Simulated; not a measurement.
# AlGaAs2: sliding across a plane, part 2 of 2

The task, for AlGaAs2: slide the crystal rigidly across a (0 1 -1) plane.

DFT PBEsol, scalar-relativistic, plane waves, PAW.

### 10 f = 0.250

input.yaml

```yaml
crystal:
  lattice:
    - [2.0056614335, -3.4739075056, 0.0]
    - [2.0056614335, -1.1579691685, -6.5458783057]
    - [11.0311378842, 2.3159383371, -1.6364695764]
  atoms:
    - { symbol: Al, position: [0.2757361, -0.05655238, 0.22910296] }
    - { symbol: Al, position: [0.5257361, -0.1398857133, 0.5624362933] }
    - { symbol: Al, position: [0.7757361, -0.2232190467, 0.8957696267] }
    - { symbol: Ga, position: [0.6511986875, 0.4839732375, 0.06255965] }
    - { symbol: Ga, position: [-0.0988013125, 0.4006399042, 0.3958929833] }
    - { symbol: Ga, position: [0.1511986875, 0.3173065708, 0.7292263167] }
    - { symbol: As, position: [-0.0679072, 0.3911010933, 0.9374647467] }
    - { symbol: As, position: [0.4320928, 0.55776776, 0.27079808] }
    - { symbol: As, position: [0.6820928, 0.4744344267, 0.6041314133] }
    - { symbol: As, position: [0.8076236625, 0.0981249658, 0.1042729767] }
    - { symbol: As, position: [0.0576236625, 0.0147916325, 0.43760631] }
    - { symbol: As, position: [0.3076236625, -0.0685417008, 0.7709396433] }
basis:
  ecutwfc: 420
kpoints:
  mp_grid: { grid: [7, 4, 3] }
hamiltonian:
  xc: pbesol
scf:
  occupations: { method: gaussian, width: 0.05 }
output:
  forces: true
  stress: true
  eigenvalues: true
```

Started as:

```
$ dft run input.yaml --threads 2 --pin off --max-ram 5120MiB --backend cpu --events-out ev --progress --plain --runs-dir out
```

The log of the run (excerpt; [...] marks lines left out):

```text
[...]
SCF converged after 11 iterations
Free energy (F): -41676.148161 eV
[...]
E sigma→0 (E₀):  -41676.144283 eV
Entropy (-TS):   -0.007755 eV (-0.646 meV/atom)
Fermi energy:    7.957794 eV
[...]
--- Forces (eV/Å), atoms counted from 1 ---
  atom   1  Al    -0.15368700     0.20904821    -0.18575648
  atom   2  Al    -0.06195536     0.01442566    -0.04285007
  atom   3  Al    -0.68307492    -0.82470878    -2.79095819
  atom   4  Ga    14.11417032    15.62076543   -10.30009617
  atom   5  Ga     0.11239629     0.03494781     0.10058941
  atom   6  Ga    -0.35915373    -0.22499805     0.10761849
  atom   7  As   -14.13382017   -16.16717660     9.70551877
  atom   8  As     0.09727267     0.12970850     0.11944370
[...]
--- Stress (GPa, compression-positive) ---
        9.965439      10.531161      -4.028415
       10.531161      12.158107      -4.962738
       -4.028413      -4.962733      10.746457
  P = ⅓ Tr σ = 10.9567 GPa (109.567 kbar)
--- Band table (eV; the first three rows and the last of 43) ---
[...]
```

Wall time 48 s (2 threads of Intel Xeon Platinum 8259CL at 2.50GHz (Skylake/Cascade Lake), shared host); peak memory 1.1 GiB.

### 11 f = 0.417

input.yaml

```yaml
crystal:
  lattice:
    - [2.0056614335, -3.4739075056, 0.0]
    - [2.0056614335, -1.1579691685, -6.5458783057]
    - [11.6998254062, 1.5438044955, -2.72766749]
  atoms:
    - { symbol: Al, position: [0.2375446366, -0.0947438434, 0.22910296] }
    - { symbol: Al, position: [0.4319779699, -0.2336438434, 0.5624362933] }
    - { symbol: Al, position: [0.6264113032, -0.3725438434, 0.8957696267] }
    - { symbol: Ga, position: [0.6407699938, 0.4735445438, 0.06255965] }
    - { symbol: Ga, position: [-0.1647966728, 0.3346445438, 0.3958929833] }
    - { symbol: Ga, position: [0.0296366605, 0.1957445438, 0.7292263167] }
    - { symbol: As, position: [-0.2241825733, 0.2348257201, 0.9374647467] }
    - { symbol: As, position: [0.3869507601, 0.5126257201, 0.27079808] }
    - { symbol: As, position: [0.5813840934, 0.3737257201, 0.6041314133] }
    - { symbol: As, position: [0.7902413573, 0.0807426606, 0.1042729767] }
    - { symbol: As, position: [-0.0153253094, -0.0581573394, 0.43760631] }
    - { symbol: As, position: [0.179108024, -0.1970573394, 0.7709396433] }
basis:
  ecutwfc: 420
kpoints:
  mp_grid: { grid: [7, 4, 3] }
hamiltonian:
  xc: pbesol
scf:
  occupations: { method: gaussian, width: 0.05 }
output:
  forces: true
  stress: true
  eigenvalues: true
```

Started as:

```
$ dft run input.yaml --threads 2 --pin off --max-ram 5120MiB --backend cpu --events-out ev --progress --plain --runs-dir out
```

The log of the run (excerpt; [...] marks lines left out):

```text
[...]
SCF converged after 10 iterations
Free energy (F): -41675.118876 eV
[...]
E sigma→0 (E₀):  -41675.115841 eV
Entropy (-TS):   -0.006070 eV (-0.506 meV/atom)
Fermi energy:    7.484416 eV
[...]
--- Forces (eV/Å), atoms counted from 1 ---
  atom   1  Al     0.52456231     0.19161688     0.48837816
  atom   2  Al     0.01329304    -0.05900106     0.02133796
  atom   3  Al   -13.47509641    -3.18422285    -4.31332469
  atom   4  Ga    14.13552532     3.58263657     3.12490750
  atom   5  Ga     0.03990793     0.04340192    -0.06490198
  atom   6  Ga    -0.00832301    -0.07424049     0.27196012
  atom   7  As   -19.87963580    -4.83766325    -5.62934161
  atom   8  As     0.31711428     0.09868191     0.02395095
[...]
--- Stress (GPa, compression-positive) ---
       32.675863       9.238704       9.571385
        9.238701       2.207751       2.418308
        9.571385       2.418313       5.991995
  P = ⅓ Tr σ = 13.6252 GPa (136.252 kbar)
--- Band table (eV; the first three rows and the last of 43) ---
[...]
```

Run time: 43 s. Hardware: 2 threads of Intel Xeon Platinum 8259CL at 2.50GHz (Skylake/Cascade Lake), shared host; peak memory 1.1 GiB.

### 12 Point f = 0.583

input.yaml

```yaml
crystal:
  lattice:
    - [2.0056614335, -3.4739075056, 0.0]
    - [2.0056614335, -1.1579691685, -6.5458783057]
    - [12.3681117958, 0.7721338416, -3.8182108157]
  atoms:
    - { symbol: Al, position: [0.1993760834, -0.1329123966, 0.22910296] }
    - { symbol: Al, position: [0.3382760834, -0.3273457299, 0.5624362933] }
    - { symbol: Al, position: [0.4771760834, -0.5217790632, 0.8957696267] }
    - { symbol: Ga, position: [0.6303475562, 0.4631221062, 0.06255965] }
    - { symbol: Ga, position: [-0.2307524438, 0.2686887728, 0.3958929833] }
    - { symbol: Ga, position: [-0.0918524438, 0.0742554395, 0.7292263167] }
    - { symbol: As, position: [-0.3803642001, 0.0786440933, 0.9374647467] }
    - { symbol: As, position: [0.3418357999, 0.4675107599, 0.27079808] }
    - { symbol: As, position: [0.4807357999, 0.2730774266, 0.6041314133] }
    - { symbol: As, position: [0.7728694794, 0.0633707827, 0.1042729767] }
    - { symbol: As, position: [-0.0882305206, -0.1310625506, 0.43760631] }
    - { symbol: As, position: [0.0506694794, -0.325495884, 0.7709396433] }
basis:
  ecutwfc: 420
kpoints:
  mp_grid: { grid: [7, 4, 3] }
hamiltonian:
  xc: pbesol
scf:
  occupations: { method: gaussian, width: 0.05 }
output:
  forces: true
  stress: true
  eigenvalues: true
  write_density: true
  write_potential: true
  elf: true
  volumetric_format: npy
```

Started as:

```
$ dft run input.yaml --threads 2 --pin off --max-ram 5120MiB --backend cpu --events-out ev --progress --plain --runs-dir out
```

The log of the run (excerpt; [...] marks lines left out):

```text
[...]
SCF converged after 8 iterations
Free energy (F): -41682.878283 eV
[...]
E sigma→0 (E₀):  -41682.876844 eV
Entropy (-TS):   -0.002878 eV (-0.240 meV/atom)
Fermi energy:    7.492544 eV
[...]
--- Forces (eV/Å), atoms counted from 1 ---
  atom   1  Al     0.01402120    -0.08249780     0.21060139
  atom   2  Al    -0.02149790    -0.10188867     0.00799311
  atom   3  Al    -0.66581477     0.48100076    -0.04203711
  atom   4  Ga     0.64784938     0.44019122    -0.58028854
  atom   5  Ga    -0.01843494     0.01971533     0.05708730
  atom   6  Ga     0.05819949    -0.43399527     0.04171652
  atom   7  As    -0.14210211     0.35219924     0.20246306
  atom   8  As     0.10181126    -0.23919142     0.06777529
[...]
--- Stress (GPa, compression-positive) ---
        1.437831       0.646697       0.739402
        0.646696       1.697204      -0.442297
        0.739401      -0.442293       0.467234
  P = ⅓ Tr σ = 1.2008 GPa (12.008 kbar)
--- Band table (eV; the first three rows and the last of 43) ---
[...]
```

Run time: 54 s. Hardware: 2 threads of Intel Xeon Platinum 8259CL at 2.50GHz (Skylake/Cascade Lake), shared host; peak memory 1.1 GiB.

Density in a lattice plane of the grid's cell (edges 4.01 and 12.97 Å, at 0.463 of the third edge), which holds Al and Ga and As.

Ten even steps from ' ' (0.02 e/Å³) to '@' (31.83 e/Å³):
```
                
                
                
                
                
                
                
                
                
                
                
                
                
    ----        
    ..++..      
                
                
        ..::    
          @@::  
                
```
Columns run along the first of these edges and rows up along the second, over one cell in 8 and 20 even steps from the bottom left corner. Atoms in the plane (fractional): Al at (0.48, 0.90), Ga at (0.63, 0.06), As at (0.34, 0.27).

ELF in the same plane.

Values, 12 rows by 6 columns:
```
0.26 0.50 0.05 0.11 0.35 0.29
0.58 0.59 0.59 0.25 0.36 0.63
0.22 0.33 0.26 0.12 0.09 0.11
0.09 0.36 0.46 0.25 0.05 0.02
0.06 0.53 0.87 0.86 0.51 0.06
0.02 0.06 0.39 0.63 0.55 0.14
0.12 0.15 0.12 0.19 0.26 0.17
0.67 0.61 0.59 0.68 0.32 0.29
0.44 0.63 0.20 0.45 0.61 0.21
0.03 0.21 0.59 0.68 0.61 0.20
0.26 0.34 0.32 0.10 0.06 0.26
0.36 0.64 0.87 0.67 0.32 0.27
```
Columns run along the first of these edges and rows up along the second, over one cell in 6 and 12 even steps from the bottom left corner. Atoms in the plane (fractional): Al at (0.48, 0.90), Ga at (0.63, 0.06), As at (0.34, 0.27).

Both are smooth fields of the valence electrons: close to the nuclei they are not physical.

Outside the cores ELF peaks at 0.92 on the Al–As line, 1.1 Å from Al; 0.90 beside Al, off the lines to its neighbours, 1.2 Å from Al; 0.80 beside As, off the lines to its neighbours, 1.1 Å from As.

### 13 Point f = 0.750

input.yaml

```yaml
crystal:
  lattice:
    - [2.0056614335, -3.4739075056, 0.0]
    - [2.0056614335, -1.1579691685, -6.5458783057]
    - [13.0367993178, 0.0, -4.9094087293]
  atoms:
    - { symbol: Al, position: [0.16118462, -0.17110386, 0.22910296] }
    - { symbol: Al, position: [0.2445179533, -0.42110386, 0.5624362933] }
    - { symbol: Al, position: [0.3278512867, -0.67110386, 0.8957696267] }
    - { symbol: Ga, position: [0.6199188625, 0.4526934125, 0.06255965] }
    - { symbol: Ga, position: [-0.2967478042, 0.2026934125, 0.3958929833] }
    - { symbol: Ga, position: [-0.2134144708, -0.0473065875, 0.7292263167] }
    - { symbol: As, position: [-0.5366395733, -0.07763128, 0.9374647467] }
    - { symbol: As, position: [0.29669376, 0.42236872, 0.27079808] }
    - { symbol: As, position: [0.3800270933, 0.17236872, 0.6041314133] }
    - { symbol: As, position: [0.7554871742, 0.0459884775, 0.1042729767] }
    - { symbol: As, position: [-0.1611794925, -0.2040115225, 0.43760631] }
    - { symbol: As, position: [-0.0778461592, -0.4540115225, 0.7709396433] }
basis:
  ecutwfc: 420
kpoints:
  mp_grid: { grid: [7, 4, 3] }
hamiltonian:
  xc: pbesol
scf:
  occupations: { method: gaussian, width: 0.05 }
output:
  forces: true
  stress: true
  eigenvalues: true
```

Started as:

```
$ dft run input.yaml --threads 2 --pin off --max-ram 5120MiB --backend cpu --events-out ev --progress --plain --runs-dir out
```

The log of the run (excerpt; [...] marks lines left out):

```text
[...]
SCF converged after 8 iterations
Free energy (F): -41682.609079 eV
[...]
E sigma→0 (E₀):  -41682.607103 eV
Entropy (-TS):   -0.003952 eV (-0.329 meV/atom)
Fermi energy:    7.440359 eV
[...]
--- Forces (eV/Å), atoms counted from 1 ---
  atom   1  Al     0.23855611     0.33141783     0.24638174
  atom   2  Al    -0.15611762     0.01820023     0.10687616
  atom   3  Al     0.12729649     0.11868087    -0.07822777
  atom   4  Ga     0.09733122    -0.17931248    -1.06650955
  atom   5  Ga     0.04271793     0.10275014    -0.03093983
  atom   6  Ga    -0.13383198     0.12796316    -0.17250033
  atom   7  As    -0.05561245    -0.02644975     1.16774491
  atom   8  As     0.36958763     0.08890937     0.01683075
[...]
--- Stress (GPa, compression-positive) ---
        1.921150       0.787486      -0.034593
        0.787487      -1.130069       0.258172
       -0.034593       0.258177      -0.238051
  P = ⅓ Tr σ = 0.1843 GPa (1.843 kbar)
--- Band table (eV; the first three rows and the last of 43) ---
[...]
```

It took 38 s on 2 threads of Intel Xeon Platinum 8259CL at 2.50GHz (Skylake/Cascade Lake), shared host; peak memory 1.1 GiB.

### 14 At f = 0.917

input.yaml

```yaml
crystal:
  lattice:
    - [2.0056614335, -3.4739075056, 0.0]
    - [2.0056614335, -1.1579691685, -6.5458783057]
    - [13.7054868397, -0.7721338416, -6.0006066429]
  atoms:
    - { symbol: Al, position: [0.1229931566, -0.2092953234, 0.22910296] }
    - { symbol: Al, position: [0.1507598232, -0.5148619901, 0.5624362933] }
    - { symbol: Al, position: [0.1785264899, -0.8204286568, 0.8957696267] }
    - { symbol: Ga, position: [0.6094901688, 0.4422647188, 0.06255965] }
    - { symbol: Ga, position: [-0.3627431645, 0.1366980522, 0.3958929833] }
    - { symbol: Ga, position: [-0.3349764978, -0.1688686145, 0.7292263167] }
    - { symbol: As, position: [-0.6929149466, -0.2339066533, 0.9374647467] }
    - { symbol: As, position: [0.2515517201, 0.3772266801, 0.27079808] }
    - { symbol: As, position: [0.2793183867, 0.0716600134, 0.6041314133] }
    - { symbol: As, position: [0.738104869, 0.0286061723, 0.1042729767] }
    - { symbol: As, position: [-0.2341284644, -0.2769604944, 0.43760631] }
    - { symbol: As, position: [-0.2063617977, -0.582527161, 0.7709396433] }
basis:
  ecutwfc: 420
kpoints:
  mp_grid: { grid: [7, 4, 3] }
hamiltonian:
  xc: pbesol
scf:
  occupations: { method: gaussian, width: 0.05 }
output:
  forces: true
  stress: true
  eigenvalues: true
```

Started as:

```
$ dft run input.yaml --threads 2 --pin off --max-ram 5120MiB --backend cpu --events-out ev --progress --plain --runs-dir out
```

The log of the run (excerpt; [...] marks lines left out):

```text
[...]
SCF converged after 8 iterations
Free energy (F): -41684.778713 eV
[...]
E sigma→0 (E₀):  -41684.778713 eV
Fermi energy:    7.719622 eV
[...]
--- Forces (eV/Å), atoms counted from 1 ---
  atom   1  Al     0.10069818     0.25497651     0.11352890
  atom   2  Al    -0.04854780     0.06597368     0.12909482
  atom   3  Al    -1.11928650    -0.79657850     0.52849822
  atom   4  Ga     1.08009174    -0.82968551    -0.34531933
  atom   5  Ga     0.09513130     0.12977049    -0.13048051
  atom   6  Ga     0.17853693     0.11494138    -0.20998024
  atom   7  As    -1.36337961     0.98084271     0.67315401
  atom   8  As     0.11072691    -0.18059201     0.03282069
[...]
--- Stress (GPa, compression-positive) ---
        3.101070       0.376167      -0.344141
        0.376167      -0.319407      -1.429552
       -0.344144      -1.429548      -0.506904
  P = ⅓ Tr σ = 0.7583 GPa (7.583 kbar)
--- Band table (eV; the first three rows and the last of 43) ---
[...]
```

It took 41 s on 2 threads of Intel Xeon Platinum 8259CL at 2.50GHz (Skylake/Cascade Lake), shared host; peak memory 1.1 GiB.

### 15 The scan collected

All points in order; energies are free energies above the reference cell:

```
    f  γ (mJ/m²)  shear traction (GPa)  gap on the mesh (eV)
0.000          0                  -0.1                  0.81
0.083       1366                  39.3                  0.31
0.167       5168                  45.7                  0.00
0.250       5835                 -19.4                  0.00
0.333       5744                  22.0                  0.00
0.417       6453                 -20.5                  0.00
0.500       3364                 -42.0                  0.00
0.583       1791                  -2.8                  0.00
0.667       1983                   3.0                  0.00
0.750       1953                  -4.6                  0.00
0.833       1406                  -8.4                  0.00
0.917        649                 -12.1                  0.56
```

Where the gap reads zero, the mesh chosen for the insulator is on the coarse side.

### 16 What came out

This closing draws on all 2 parts.

| quantity | value |
| --- | --- |
| highest fault energy sampled | 6453 mJ/m² at f = 0.417 |
| largest shear traction sampled | 45.7 GPa |

Of the points run, the one at f = 0.417 is highest, 6453 mJ/m². A dip at f = 0.333 (5744 mJ/m²), f = 0.583 (1791 mJ/m²) marks a possible metastable fault. Nothing is relaxed, so these energies are upper bounds; letting the layers move apart would lower them. The gap on the mesh, 0.81 eV at the start, reads zero at f = 0.167. Where forces pass 15 eV/Å atoms stand far too close, the PAW spheres overlap strongly and those numbers are rough.
